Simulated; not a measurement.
# C2H3Cl3GaN: trial inputs and their diagnosis

Aim: try 3 inputs for C2H3Cl3GaN as typed, read how each ends, and find what has to change.

Program: an electronic-structure code, Gaussian basis. Level of theory: the settings change from run to run. These are calculated values, not measurements.

**1. The molecule**

The structure was relaxed beforehand with PBE0-D4 in a triple-zeta def2 set.

SMILES `CC#[N+][Ga-]([Cl])([Cl])[Cl]`, 10 atoms, charge 0, spin multiplicity 1.

Atoms are counted from 1 here; the program's logs count them from 0.

Bond lengths: C1–C2 1.440 Å, C1–H8 1.091 Å, C1–H9 1.091 Å, C1–H10 1.091 Å, C2–N3 1.142 Å, N3–Ga4 2.067 Å, Ga4–Cl5 2.149 Å, Ga4–Cl6 2.149 Å, Ga4–Cl7 2.149 Å. Angles: C2–C1–H8 109.5°, C2–C1–H9 109.5°, C2–C1–H10 109.5°, H8–C1–H9 109.4°, H8–C1–H10 109.4°, H9–C1–H10 109.4°, C1–C2–N3 180.0°, C2–N3–Ga4 179.7°, N3–Ga4–Cl5 100.5°, N3–Ga4–Cl6 100.5°, N3–Ga4–Cl7 100.6°, Cl5–Ga4–Cl6 116.8°, Cl5–Ga4–Cl7 116.8°, Cl6–Ga4–Cl7 116.8°.

Geometry (Å):

```xyz
10
C2H3Cl3GaN
C     0.0686   -1.4126    1.7802
C     0.0289   -0.5224    0.6487
N    -0.0026    0.1839   -0.2481
Ga   -0.0547    1.4702   -1.8649
Cl    2.0455    1.6674   -2.2747
Cl   -1.0314    3.1681   -0.9811
Cl   -1.2071    0.3070   -3.2564
H     0.2004   -2.4384    1.4323
H     0.9020   -1.1392    2.4294
H    -0.8664   -1.3353    2.3374
```

**2. Input 1**

in.yaml reads:

```yaml
crystal:
  periodic: [false, false, false]
  atoms:
    - {symbol: C, position_ang: [0.068583, -1.412617, 1.780224]}
    - {symbol: C, position_ang: [0.028860, -0.522394, 0.648737]}
    - {symbol: N, position_ang: [-0.002555, 0.183860, -0.248059]}
    - {symbol: Ga, position_ang: [-0.054749, 1.470190, -1.864913]}
    - {symbol: Cl, position_ang: [2.045504, 1.667449, -2.274681]}
    - {symbol: Cl, position_ang: [-1.031438, 3.168088, -0.981051]}
    - {symbol: Cl, position_ang: [-1.207081, 0.306996, -3.256414]}
    - {symbol: H, position_ang: [0.200419, -2.438369, 1.432319]}
    - {symbol: H, position_ang: [0.901956, -1.139232, 2.429354]}
    - {symbol: H, position_ang: [-0.866401, -1.335271, 2.337383]}
basis:
  gaussian: {orbitals: def2-SVPD}
hamiltonian: {xc: {name: PBE1PBE}}
output: {forces: true}
```

Launch:

```console
> dft run in.yaml --threads 4 --pin off --events-out ev --progress --plain --max-ram 11315MiB
```

Standard output:

```text
Error: YAML parse error: error: line 16 column 19: hamiltonian.xc: no functional is named "PBE1PBE"; the names, which are not case-sensitive, are SVWN5, SPW92, PBE, PBE0, PBEsol, revPBE, revPBE0, RPBE, rPW86-PBE, HSE06, wPBEh, LC-wPBE, HISS, HF, BLYP, B3LYP, B3LYP5, BHLYP, CAM-B3LYP, r2SCAN, r2SCANh, r2SCAN0, r2SCAN50, B97, wB97, wB97X, wB97X-V, B97M-V, wB97M-V, B2PLYP, B2GP-PLYP, PBE0-DH, PBE-QIDH
  --> <input>:16:19
   |
14 | basis:
15 |   gaussian: {orbitals: def2-SVPD}
16 | hamiltonian: {xc: {name: PBE1PBE}}
   |                   ^ hamiltonian.xc: no functional is named "PBE1PBE"; the names, which are not case-sensitive, are SVWN5, SPW92, PBE, PBE0, PBEsol, revPBE, revPBE0, RPBE, rPW86-PBE, HSE06, wPBEh, LC-wPBE, HISS, HF, BLYP, B3LYP, B3LYP5, BHLYP, CAM-B3LYP, r2SCAN, r2SCANh, r2SCAN0, r2SCAN50, B97, wB97, wB97X, wB97X-V, B97M-V, wB97M-V, B2PLYP, B2GP-PLYP, PBE0-DH, PBE-QIDH
17 | output: {forces: true}
   |
```

It took 0.05 s on 4 threads of AMD EPYC 9R45, shared host.

Diagnosis: Refused before any calculation. The method's name isn't one that the program takes here. Cure: name a functional that the program knows.

**3. Input 2**

in.yaml reads:

```yaml
crystal:
  periodic: [false, false, false]
  atoms:
    - {symbol: C, position_ang: [0.068583, -1.412617, 1.780224]}
    - {symbol: C, position_ang: [0.028860, -0.522394, 0.648737]}
    - {symbol: N, position_ang: [-0.002555, 0.183860, -0.248059]}
    - {symbol: Ga, position_ang: [-0.054749, 1.470190, -1.864913]}
    - {symbol: Cl, position_ang: [2.045504, 1.667449, -2.274681]}
    - {symbol: Cl, position_ang: [-1.031438, 3.168088, -0.981051]}
    - {symbol: Cl, position_ang: [-1.207081, 0.306996, -3.256414]}
    - {symbol: H, position_ang: [0.200419, -2.438369, 1.432319]}
    - {symbol: H, position_ang: [0.901956, -1.139232, 2.429354]}
    - {symbol: H, position_ang: [-0.866401, -1.335271, 2.337383]}
basis:
  gaussian: {orbitals: def2-SVPD, point_charges: [{charge: 2.00, position_ang: [6.583, 0.215, -0.638]}]}
total_charge: -1
magnetization: {spin_polarized: true, initial_magnetization: 1}
hamiltonian: {xc: {name: PBEsol}}
charge: 1
output: {forces: true}
```

The command is unchanged.

Standard output:

```text
Error: YAML parse error: error: line 19 column 1: unknown field `charge`, expected one of crystal, accuracy, basis, kpoints, hamiltonian, magnetization, projection, total_charge, correlation, batch, efield, external_charges, scf, relax, neb, saddle, md, ramp, phonons, dielectric, real_time, elastic, magnetic_configurations, gw, evaluate, workflow, output, checkpoint, execution
  --> <input>:19:1
   |
17 | magnetization: {spin_polarized: true, initial_magnetization: 1}
18 | hamiltonian: {xc: {name: PBEsol}}
19 | charge: 1
   | ^ unknown field `charge`, expected one of crystal, accuracy, basis, kpoints, hamiltonian, magnetization, projection, total_charge, correlation, batch, efield, external_charges, scf, relax, neb, saddle, md, ramp, phonons, dielectric, real_time, elastic, magnetic_configurations, gw, evaluate, workflow, output, checkpoint, execution
20 | output: {forces: true}
   |
```

It took 0.05 s on 4 threads of AMD EPYC 9R45, shared host.

**Diagnosis.** Refused before any calculation. The input holds a key that doesn't belong there. It also asks for charge -1 and multiplicity 2, another species or state than the molecule above. Cure: remove the key, or spell it as the input reference has it, and remove the point charge, and set charge and spin to those of the species named.

**4. Input 3**

in.yaml reads:

```yaml
crystal:
  periodic: [false, false, false]
  atoms:
    - {symbol: C, position_ang: [0.065840, -1.356112, 1.709015]}
    - {symbol: C, position_ang: [0.027705, -0.501498, 0.622788]}
    - {symbol: N, position_ang: [-0.002453, 0.176506, -0.238137]}
    - {symbol: Ga, position_ang: [-0.052559, 1.411383, -1.790317]}
    - {symbol: Cl, position_ang: [1.963684, 1.600751, -2.183694]}
    - {symbol: Cl, position_ang: [-0.990180, 3.041364, -0.941809]}
    - {symbol: Cl, position_ang: [-1.158797, 0.294716, -3.126157]}
    - {symbol: H, position_ang: [0.192403, -2.340834, 1.375027]}
    - {symbol: H, position_ang: [0.865878, -1.093662, 2.332180]}
    - {symbol: H, position_ang: [-0.831745, -1.281860, 2.243887]}
basis:
  gaussian: {orbitals: def2-TZVP}
magnetization: {spin_polarized: true, initial_magnetization: 6}
hamiltonian: {xc: {name: rPW86-PBE}}
```

Launched as before.

Standard output:

```text
Functional definition: rPW86-PBE
  name "rPW86-PBE"
  cite "Murray, Lee & Langreth, J. Chem. Theory Comput. 5, 2754 (2009) doi:10.1021/ct900365q"
  cite "Perdew, Burke & Ernzerhof, Phys. Rev. Lett. 77, 3865 (1996) doi:10.1103/PhysRevLett.77.3865"
  parent pbe
  exchange = rpw86_x
  correlation = pbe_c
1783 factors; their error is unknown
mean field evaluation 1: about -93554.7453 eV, gradient 9.4e1 eV
mean field evaluation 2: about -92468.3168 eV, gradient 2.6e2 eV
mean field evaluation 4: about -93477.9940 eV, gradient 1.2e2 eV
mean field evaluation 8: about -93596.1125 eV, gradient 3.1e1 eV
mean field evaluation 16: about -93605.1693 eV, gradient 1.8e0 eV
mean field evaluation 32: about -93605.1629 eV, gradient 1.2e-2 eV
mean field evaluation 64: about -93603.3790 eV, gradient 1.4e1 eV
mean field evaluation 96: about -93605.1300 eV, gradient 1.7e0 eV
mean field evaluation 128: about -93604.9442 eV, gradient 7.3e-1 eV
mean field -93605.16291388 eV, -3439.9262892270 hartree, gradient 4.6e-6 eV, S^2 12.011441; 10 other end points of the search recorded, 0 dependent functions left out
reference -93605.16305628 eV, -3439.9262944598 hartree; 55, 49 occupied and 215, 221 virtual orbitals, 1783 factors
Total energy: -93605.16305628 eV, -3439.9262944598 hartree
```

Run time: 30 s. Hardware: 4 threads of AMD EPYC 9R45, shared host; peak memory 1.4 GiB.

What is wrong: The run converged, but a converged run isn't a right one. The spin is set far too high for this molecule. Its coordinates are also moved off the relaxed structure (shortest distance 1.05 Å, against 1.09 Å), and have to be restored too. It asks for 6 unpaired electrons; the ground state has 0. Its energy belongs to an excited spin state, not the ground state. To mend it, set initial_magnetization back to that of the ground state.

**5. Summary**

```tsv
input	level	ended	cause	time
1	PBE1PBE/def2-SVPD	refused	the method's name isn't one that the program takes here	0.05 s
2	PBEsol/def2-SVPD	refused	the input holds a key that doesn't belong there	0.05 s
3	rPW86-PBE/def2-TZVP	converged	the spin is set far too high for this molecule	30 s
```

In words: 2 refused, 1 converged. A refusal costs next to no computing time. The dangerous case is the input that converges on a wrong geometry, charge, spin, basis or grid: often only a look at the input shows it.
